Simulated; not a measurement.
**InSb: Hf on a In site**

Aim: put Hf on a In site into a supercell of InSb (I-4m2 host), relax it, and see where its spin, its levels and any extra charge sit.

Method: DFT PBE, scalar-relativistic, plane waves, PAW.

### 1 The structure to begin with

It takes space group I-4m2 (No. 119, tetragonal). Conventional cell: a = 5.889 Å, b = 5.889 Å, c = 3.273 Å, α = 90.00°, β = 90.00°, γ = 90.00°. In (site symmetry -4m2) is surrounded by 4 Sb at 3.06 Å and 2 In at 3.27 Å. Sb (site symmetry -4m2) is surrounded by 4 In at 3.06 Å and 2 Sb at 3.27 Å.

Structure file:

```
CELL_PARAMETERS angstrom
11.77896 0.00000 0.00000
0.00000 11.77896 0.00000
0.00000 0.00000 13.09102
ATOMIC_POSITIONS crystal
In 0.25000 0.00000 0.06250
In 0.75000 0.00000 0.06250
In 0.00000 0.25000 0.18750
In 0.25000 0.50000 0.06250
In 0.25000 0.00000 0.31250
In 0.50000 0.25000 0.18750
In 0.75000 0.50000 0.06250
In 0.75000 0.00000 0.31250
In 0.00000 0.75000 0.18750
In 0.00000 0.25000 0.43750
In 0.25000 0.50000 0.31250
In 0.50000 0.75000 0.18750
In 0.25000 0.00000 0.56250
In 0.50000 0.25000 0.43750
In 0.75000 0.50000 0.31250
In 0.75000 0.00000 0.56250
In 0.00000 0.75000 0.43750
In 0.00000 0.25000 0.68750
In 0.25000 0.50000 0.56250
In 0.50000 0.75000 0.43750
In 0.25000 0.00000 0.81250
In 0.50000 0.25000 0.68750
In 0.75000 0.50000 0.56250
In 0.75000 0.00000 0.81250
In 0.00000 0.75000 0.68750
In 0.00000 0.25000 0.93750
In 0.25000 0.50000 0.81250
In 0.50000 0.75000 0.68750
In 0.50000 0.25000 0.93750
In 0.75000 0.50000 0.81250
In 0.00000 0.75000 0.93750
In 0.50000 0.75000 0.93750
Sb 0.00000 0.00000 0.00000
Sb 0.50000 0.00000 0.00000
Sb 0.00000 0.50000 0.00000
Sb 0.00000 0.00000 0.25000
Sb 0.25000 0.25000 0.12500
Sb 0.50000 0.50000 0.00000
Sb 0.50000 0.00000 0.25000
Sb 0.75000 0.25000 0.12500
Sb 0.00000 0.50000 0.25000
Sb 0.25000 0.75000 0.12500
Sb 0.00000 0.00000 0.50000
Sb 0.25000 0.25000 0.37500
Sb 0.50000 0.50000 0.25000
Sb 0.75000 0.75000 0.12500
Sb 0.50000 0.00000 0.50000
Sb 0.75000 0.25000 0.37500
Sb 0.00000 0.50000 0.50000
Sb 0.25000 0.75000 0.37500
Sb 0.00000 0.00000 0.75000
Sb 0.25000 0.25000 0.62500
Sb 0.50000 0.50000 0.50000
Sb 0.75000 0.75000 0.37500
Sb 0.50000 0.00000 0.75000
Sb 0.75000 0.25000 0.62500
Sb 0.00000 0.50000 0.75000
Sb 0.25000 0.75000 0.62500
Sb 0.25000 0.25000 0.87500
Sb 0.50000 0.50000 0.75000
Sb 0.75000 0.75000 0.62500
Sb 0.75000 0.25000 0.87500
Sb 0.25000 0.75000 0.87500
Sb 0.75000 0.75000 0.87500
```

The runs take a perfect supercell of 64 atoms; the defect goes to fractional position (0.250, 0.000, 0.062).

### 2 The perfect supercell

input.yaml

```yaml
crystal:
  lattice:
    - [11.77896, 0.0, 0.0]
    - [0.0, 11.77896, 0.0]
    - [0.0, 0.0, 13.091016]
  atoms:
    - { symbol: In, position: [0.25, 0.0, 0.0625] }
    - { symbol: In, position: [0.75, 0.0, 0.0625] }
    - { symbol: In, position: [0.0, 0.25, 0.1875] }
    - { symbol: In, position: [0.25, 0.5, 0.0625] }
    - { symbol: In, position: [0.25, 0.0, 0.3125] }
    - { symbol: In, position: [0.5, 0.25, 0.1875] }
    - { symbol: In, position: [0.75, 0.5, 0.0625] }
    - { symbol: In, position: [0.75, 0.0, 0.3125] }
    - { symbol: In, position: [0.0, 0.75, 0.1875] }
    - { symbol: In, position: [0.0, 0.25, 0.4375] }
    - { symbol: In, position: [0.25, 0.5, 0.3125] }
    - { symbol: In, position: [0.5, 0.75, 0.1875] }
    - { symbol: In, position: [0.25, 0.0, 0.5625] }
    - { symbol: In, position: [0.5, 0.25, 0.4375] }
    - { symbol: In, position: [0.75, 0.5, 0.3125] }
    - { symbol: In, position: [0.75, 0.0, 0.5625] }
    - { symbol: In, position: [0.0, 0.75, 0.4375] }
    - { symbol: In, position: [0.0, 0.25, 0.6875] }
    - { symbol: In, position: [0.25, 0.5, 0.5625] }
    - { symbol: In, position: [0.5, 0.75, 0.4375] }
    - { symbol: In, position: [0.25, 0.0, 0.8125] }
    - { symbol: In, position: [0.5, 0.25, 0.6875] }
    - { symbol: In, position: [0.75, 0.5, 0.5625] }
    - { symbol: In, position: [0.75, 0.0, 0.8125] }
    - { symbol: In, position: [0.0, 0.75, 0.6875] }
    - { symbol: In, position: [0.0, 0.25, 0.9375] }
    - { symbol: In, position: [0.25, 0.5, 0.8125] }
    - { symbol: In, position: [0.5, 0.75, 0.6875] }
    - { symbol: In, position: [0.5, 0.25, 0.9375] }
    - { symbol: In, position: [0.75, 0.5, 0.8125] }
    - { symbol: In, position: [0.0, 0.75, 0.9375] }
    - { symbol: In, position: [0.5, 0.75, 0.9375] }
    - { symbol: Sb, position: [0.0, 0.0, 0.0] }
    - { symbol: Sb, position: [0.5, 0.0, 0.0] }
    - { symbol: Sb, position: [0.0, 0.5, 0.0] }
    - { symbol: Sb, position: [0.0, 0.0, 0.25] }
    - { symbol: Sb, position: [0.25, 0.25, 0.125] }
    - { symbol: Sb, position: [0.5, 0.5, 0.0] }
    - { symbol: Sb, position: [0.5, 0.0, 0.25] }
    - { symbol: Sb, position: [0.75, 0.25, 0.125] }
    - { symbol: Sb, position: [0.0, 0.5, 0.25] }
    - { symbol: Sb, position: [0.25, 0.75, 0.125] }
    - { symbol: Sb, position: [0.0, 0.0, 0.5] }
    - { symbol: Sb, position: [0.25, 0.25, 0.375] }
    - { symbol: Sb, position: [0.5, 0.5, 0.25] }
    - { symbol: Sb, position: [0.75, 0.75, 0.125] }
    - { symbol: Sb, position: [0.5, 0.0, 0.5] }
    - { symbol: Sb, position: [0.75, 0.25, 0.375] }
    - { symbol: Sb, position: [0.0, 0.5, 0.5] }
    - { symbol: Sb, position: [0.25, 0.75, 0.375] }
    - { symbol: Sb, position: [0.0, 0.0, 0.75] }
    - { symbol: Sb, position: [0.25, 0.25, 0.625] }
    - { symbol: Sb, position: [0.5, 0.5, 0.5] }
    - { symbol: Sb, position: [0.75, 0.75, 0.375] }
    - { symbol: Sb, position: [0.5, 0.0, 0.75] }
    - { symbol: Sb, position: [0.75, 0.25, 0.625] }
    - { symbol: Sb, position: [0.0, 0.5, 0.75] }
    - { symbol: Sb, position: [0.25, 0.75, 0.625] }
    - { symbol: Sb, position: [0.25, 0.25, 0.875] }
    - { symbol: Sb, position: [0.5, 0.5, 0.75] }
    - { symbol: Sb, position: [0.75, 0.75, 0.625] }
    - { symbol: Sb, position: [0.75, 0.25, 0.875] }
    - { symbol: Sb, position: [0.25, 0.75, 0.875] }
    - { symbol: Sb, position: [0.75, 0.75, 0.875] }
basis:
  ecutwfc: 420
  fft_grid_basis: typed
kpoints:
  mp_grid: { grid: [1, 1, 1] }
hamiltonian:
  xc: pbe
  pseudopotentials: { kind: paw }
scf:
  occupations: { method: gaussian, width: 0.05 }
output:
  forces: true
  stress: false
  eigenvalues: true
  bader: false
  write_density: true
  volumetric_format: npy
```

Started as:

```
$ dft run input.yaml --threads 8 --pin off --max-ram 16384MiB --backend cpu --events-out ev --progress --plain --runs-dir out
```

The program printed (excerpt; [...] marks lines left out):

```text
Warning: RAYON_NUM_THREADS=8 ignored (pool sized by the plan → 8); use --threads N
[...]
Pseudopotentials: kind: paw
Pseudopotential: In, paw, valence charge 13, recommended cutoff 420 eV (normal), In.paw
Pseudopotential: Sb, paw, valence charge 15, recommended cutoff 420 eV (normal), Sb.paw
Functional definition: PBE
[...]
Crystal: 64 atoms, lattice volume = 1816.299 Å³
Basis set: ecut = 420 eV, 35507 PW (Γ), exchange–correlation on 160×160×180 points (8 copies of the dense FFT grid, shifted against one another)
Bands: 538, of which v1, the nominal top of the filled ones, is band 448 counted from 1 (447 counted from 0)
Symmetry: 256 space group operations
[...]
SCF converged after 7 iterations
Free energy (F): -386638.866225 eV
[...]
E sigma→0 (E₀):  -386638.793428 eV
Entropy (-TS):   -0.145594 eV (-2.275 meV/atom)
Fermi energy:    9.530786 eV
[...]
--- Forces (eV/Å), atoms counted from 1 ---
  atom   1  In     0.00000000    -0.00000000    -0.00000000
  atom   2  In     0.00000000    -0.00000000     0.00000000
  atom   3  In     0.00000000    -0.00000000    -0.00000000
  atom   4  In     0.00000000    -0.00000000    -0.00000000
  atom   5  In     0.00000000    -0.00000000    -0.00000000
  atom   6  In     0.00000000    -0.00000000    -0.00000000
  atom   7  In     0.00000000    -0.00000000    -0.00000000
  atom   8  In     0.00000000    -0.00000000    -0.00000000
[...]
--- Band table (eV) ---
[...]
```

Wall time 15 s (8 threads of Arm Neoverse V2, shared host); peak memory 2.6 GiB.

### 3 Relaxing the defect cell

Atoms within 3.2 Å of the site are nudged at random by about 0.03 Å, and the nearest get small starting moments, so that symmetry and spin can break.

input.yaml, as its differences from that of step 2:

```diff
@@ -6,3 +6,3 @@
   atoms:
-    - { symbol: In, position: [0.25, 0.0, 0.0625] }
+    - { symbol: Hf, position: [0.2535755532, -0.0014432844, 0.0601038851], spin: 0.5 }
     - { symbol: In, position: [0.75, 0.0, 0.0625] }
@@ -38,7 +38,7 @@
     - { symbol: In, position: [0.5, 0.75, 0.9375] }
-    - { symbol: Sb, position: [0.0, 0.0, 0.0] }
-    - { symbol: Sb, position: [0.5, 0.0, 0.0] }
+    - { symbol: Sb, position: [0.0008397466, -0.0029419127, 0.0012157664], spin: 0.5 }
+    - { symbol: Sb, position: [0.502212352, 0.0018122633, -0.0022929621], spin: 0.5 }
     - { symbol: Sb, position: [0.0, 0.5, 0.0] }
     - { symbol: Sb, position: [0.0, 0.0, 0.25] }
-    - { symbol: Sb, position: [0.25, 0.25, 0.125] }
+    - { symbol: Sb, position: [0.252293813, 0.2482973088, 0.13016795], spin: 0.5 }
     - { symbol: Sb, position: [0.5, 0.5, 0.0] }
@@ -47,3 +47,3 @@
     - { symbol: Sb, position: [0.0, 0.5, 0.25] }
-    - { symbol: Sb, position: [0.25, 0.75, 0.125] }
+    - { symbol: Sb, position: [0.2534007137, 0.7473765883, 0.1239086632], spin: 0.5 }
     - { symbol: Sb, position: [0.0, 0.0, 0.5] }
@@ -70,2 +70,4 @@
     - { symbol: Sb, position: [0.75, 0.75, 0.875] }
+magnetization:
+  spin_polarized: true
 basis:
@@ -83,5 +85,10 @@
   stress: false
-  eigenvalues: true
+  eigenvalues: false
   bader: false
-  write_density: true
+  write_density: false
   volumetric_format: npy
+  populations: true
+relax:
+  adjacent_minimum: "off"
+  max_steps: 30
+  f_tol: 0.05
```

Started as:

```
$ dft run input.yaml --threads 8 --pin off --max-ram 16384MiB --backend cpu --events-out ev --progress --plain --runs-dir out
```

The program printed (excerpt; [...] marks lines left out):

```text
settings of this run that can trade accuracy for cost: output.eigenvalues: false. Do not mix this run's numbers with those of runs without the same settings; the input reference describes each key
Warning: RAYON_NUM_THREADS=8 ignored (pool sized by the plan → 8); use --threads N
[...]
[... 1 set-up line as earlier in the session ...]
Pseudopotential: Hf, paw, valence charge 26, recommended cutoff 420 eV (normal), Hf.paw
[... 2 set-up lines as earlier in the session ...]
[...]
WARN: the net moment that the starting moments add up to was not kept: the SCF closed with a net magnetisation of 1.6e-2 μB in size, at most 0.1 of the 2.5 μB that the starting moments add up to as vectors. Its absolute magnetisation is 4.1e-1 μB, where they sum to 2.5 μB in size (5 [...]
    51     Sb     14.8449     0.1162
    52     Sb     14.8581     0.1274
    53     Sb     14.8559     0.0753
    54     Sb     14.8575     0.0812
    55     Sb     14.8578     0.1281
    56     Sb     14.8557     0.0761
    57     Sb     14.8448     0.1160
    58     Sb     14.8724     0.0655
    59     Sb     14.8557     0.0760
    60     Sb     14.8579     0.1281
    61     Sb     14.8461     0.0541
    62     Sb     14.8725     0.0655
    63     Sb     14.8459     0.0538
  spilling = 0.001582 (of n_electrons = 909.000000)
settings of this run that can trade accuracy for cost: output.eigenvalues: false. Do not mix this run's numbers with those of runs without the same settings; the input reference describes each key
```

Run time: 8.5 min. Hardware: 8 threads of Arm Neoverse V2, shared host; peak memory 5.9 GiB.

| step | energy from step 1 (eV) | largest force component (eV/Å) |
| --- | --- | --- |
| 1 | 0.000 | 0.793 |
| 2 | -0.396 | 0.365 |
| 3 | -0.489 | 0.158 |
| 4 | -0.526 | 0.040 |
| 5 | -0.526 | 0.040 |

(Continued in part 2 of 4.)
